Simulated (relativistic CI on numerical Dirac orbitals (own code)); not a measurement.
**Sn III (Sn²⁺): levels and lines**

What are the lowest levels and the strongest lines of Sn²⁺? One CI run answers it; further runs change one setting each.

Method: Dirac-Coulomb-Breit CI, KLI orbitals optimised for each configuration, model QED (radiative potential, 1s self-energy scaled to tabulated hydrogen-like ionisation energies), valence Slater integrals scaled by 0.85, P86 correlation energy added to each configuration. Code: relativistic CI on numerical Dirac orbitals (own code) version 3.

## 1. Starting point

- ion: Sn²⁺ (Sn III)
- nuclear charge: 50
- electrons: 48
- isotope: A = 120
- first configuration typed: [Kr] 4d10 5s2

Outer shells as boxes (Hund's rule):

first configuration typed
```
[Kr] core
4d [↑↓][↑↓][↑↓][↑↓][↑↓]
5s [↑↓]
```

## 2. The main run

Input settings:

```ini
atom Sn  Z=50  charge=2  electrons=48
nucleus A=120  rms_radius_fm=4.6519
hamiltonian dirac-coulomb  breit=on  qed=on  c_scale=1
orbitals kli  potential=per-configuration
slater_scale 0.85
correlation p86
mixing on
configurations
  [Kr] 4d10 5s2
  [Kr] 4d10 5s 5p
  [Kr] 4d10 5p2
  [Kr] 4d10 5s 5d
  [Kr] 4d10 5d2
  [Kr] 4d10 5s 6s
  [Kr] 4d10 5s 6p
  [Kr] 4d10 5p 5d
  [Kr] 4d10 4f2
  [Kr] 4d10 5s 7s
  [Kr] 4d10 4f 5s
  [Kr] 4d10 5s 6d
  [Kr] 4d10 5s 7p
  [Kr] 4d10 4f 5p
  [Kr] 4d10 5s 5f
  [Kr] 4d10 5s 5g
  [Kr] 4d10 5s 8s
  [Kr] 4d10 5s 7d
  [Kr] 4d10 5s 8p
  [Kr] 4d10 5s 6f
  [Kr] 4d10 5p 6s
  [Kr] 4d10 4f 5d
end
```

On the command line:

```
$ python run_levels.py task.json out
```

One command runs all members of the session, one after another, from task.json.

## 4. Slater integrals scaled by 0.75

Changes to the settings of step 2:

```diff
@@ -4,3 +4,3 @@
 orbitals kli  potential=per-configuration
-slater_scale 0.85
+slater_scale 0.75
 correlation p86
```

## 5. No correlation estimate

Changes to the settings of step 4:

```diff
@@ -4,4 +4,4 @@
 orbitals kli  potential=per-configuration
-slater_scale 0.75
-correlation p86
+slater_scale 0.85
+correlation none
 mixing on
```

## 6. Without configuration mixing

Changes to the settings of step 5:

```diff
@@ -5,4 +5,4 @@
 slater_scale 0.85
-correlation none
-mixing on
+correlation p86
+mixing off
 configurations
```

## 7. Without QED terms

Changes to the settings of step 6:

```diff
@@ -2,3 +2,3 @@
 nucleus A=120  rms_radius_fm=4.6519
-hamiltonian dirac-coulomb  breit=on  qed=on  c_scale=1
+hamiltonian dirac-coulomb  breit=on  qed=off  c_scale=1
 orbitals kli  potential=per-configuration
@@ -6,3 +6,3 @@
 correlation p86
-mixing off
+mixing on
 configurations
```

(Steps that only read results are left out.)

**Question.** What will these runs give? Wanted: lowest level; first excitation; lowest level of the other parity; fastest E1 line; ionisation energy; mean error of paired levels.

**Answer**, as computed:

| run | time | mean size of shift, levels followed (cm⁻¹) | lowest level | ionisation energy (eV) | mean error to measured (cm⁻¹) |
| --- | --- | --- | --- | --- | --- |
| main run | 2.2 s | 0 | 5s2 1S0 | 29.483 | 4162 |
| Slater integrals scaled by 0.75 | 2.2 s | 600 | 5s2 1S0 | 29.483 | 4938 |
| no correlation estimate | 2.2 s | 2267 | 5s2 1S0 | 28.492 | 8487 |
| without configuration mixing | 2.2 s | 3740 | 5s2 1S0 | - | - |
| without QED terms | 1.8 s | 180 | 5s2 1S0 | 29.500 | 4010 |

The measured ionisation energy (NIST) is 30.506 eV.

```
                                                                       quantity                      value
                                                                   lowest level                    5s2 1S0
                                                               first excitation     5s 5p 3P°0, 48986 cm⁻¹
                                               lowest level of the other parity     5s 5p 3P°0, 48986 cm⁻¹
                                                            levels in the model                        126
fastest E1 line (by rate) to the lowest level among the lowest 75 of 126 levels  127.3 nm, from 5s 5p 1P°1
                                                              ionisation energy                  29.483 eV
                                             ionisation energy, measured (NIST)                  30.506 eV
                                                    mean error of paired levels          4162 cm⁻¹ over 32
```

The lowest level is 5s2 1S0, 97 % pure in LS and 97 % in jj coupling; over the low levels the means are 95 and 86 %, so LS coupling describes them better. Against the measured ionisation energy the result lies 3.4 % low. Of the changes tried, the run «without configuration mixing» moves the low levels most, by 3740 cm⁻¹ on average. The run «without QED terms» comes nearer the measured levels than the main run (4010 against 4162 cm⁻¹). The scale of 0.85 was itself chosen against such measured levels. In a near-neutral ion this small CI can misplace whole configurations by 10,000 cm⁻¹ or more. Lifetimes count radiative decay inside the model alone.

**Sources of the measured values.**

From NIST: ionisation energy of Sn²⁺ 30.506 eV.

Time and hardware: 5 timed runs behind this needed 1.8 to 2.2 s of wall time each (median 2.2 s), on one thread of Arm Neoverse V2 (where recorded). Some hosts were shared with other jobs.
